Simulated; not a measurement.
# AlN with one N vacancy: an atom moving towards a vacancy

Program: an electronic-structure code. Level of theory: DFT PBE, scalar-relativistic, plane waves, PAW. These are calculated values, not measurements.

### 1 Starting point

The structure is cubic, space group Fm-3m (No. 225). The conventional cell has a = 4.069 Å, b = 4.069 Å, c = 4.069 Å, α = 90.00°, β = 90.00°, γ = 90.00°. Al (site symmetry m-3m) has 6 N at 2.03 Å as nearest neighbours. N (site symmetry m-3m) is surrounded by 6 Al at 2.03 Å.

As a file:

```
Al N
1.0
     0.00000    2.03452    2.03452
     2.03452    0.00000    2.03452
     2.03452    2.03452    0.00000
Al N
1 1
Direct
  0.50000 0.50000 0.50000
  0.00000 0.00000 0.00000
```

Source of the structure: the Materials Project (structure only). Such an entry need not be the stable form.

### 6 Plan of the scan

Atoms count from 1 in the order of the input.

An atom moved over a plane that holds its own site and a neighbouring vacancy.

The axes are (1) path of N9 from its site (0) to the vacancy (1), 2.878 Å: 11 values from −0.125 to 1.125; (2) shift of N9 across the path, along [0 0 1]: 9 values from −0.500 Å.

Nothing else is relaxed (all other atoms held at the sites of the perfect crystal). Points are written as (first, second).

(The set-up runs are not shown.)

### 7 The run at (−0.125, 0.000 Å)

File input.yaml:

```yaml
crystal:
  lattice:
    - [0.0, 4.0705261175, -4.0705261175]
    - [4.0705261175, 4.0705261175, 0.0]
    - [4.0705261175, 0.0, -4.0705261175]
  atoms:
    - { symbol: Al, position: [0.25, 0.75, 0.25] }
    - { symbol: Al, position: [0.25, 0.25, 0.25] }
    - { symbol: Al, position: [0.75, 0.75, 0.25] }
    - { symbol: Al, position: [0.75, 0.25, 0.25] }
    - { symbol: Al, position: [0.25, 0.75, 0.75] }
    - { symbol: Al, position: [0.25, 0.25, 0.75] }
    - { symbol: Al, position: [0.75, 0.75, 0.75] }
    - { symbol: Al, position: [0.75, 0.25, 0.75] }
    - { symbol: "N", position: [0.5, 0.0625, 0.0] }
    - { symbol: "N", position: [1.0, 0.5, 0.0] }
    - { symbol: "N", position: [1.0, 0.0, 0.0] }
    - { symbol: "N", position: [0.5, 0.5, 0.5] }
    - { symbol: "N", position: [0.5, 0.0, 0.5] }
    - { symbol: "N", position: [1.0, 0.5, 0.5] }
    - { symbol: "N", position: [1.0, 0.0, 0.5] }
total_charge: 3
basis:
  ecutwfc: 420
kpoints:
  mp_grid: { grid: [4, 4, 4] }
hamiltonian:
  xc: pbe
scf:
  occupations: { method: gaussian, width: 0.05 }
output:
  forces: true
  stress: true
  eigenvalues: true
  write_density: true
  write_potential: true
  elf: true
  volumetric_format: npy
```

Launch:

```sh
$ dft run input.yaml --threads 4 --pin off --max-ram 8192MiB --backend cpu --events-out ev --progress --plain --runs-dir out
```

Q: Estimate wall time and peak memory on 4 threads of Intel Xeon 6975P-C (Granite Rapids), shared host.

About 3.5 s, with a peak of 0.49 GiB.
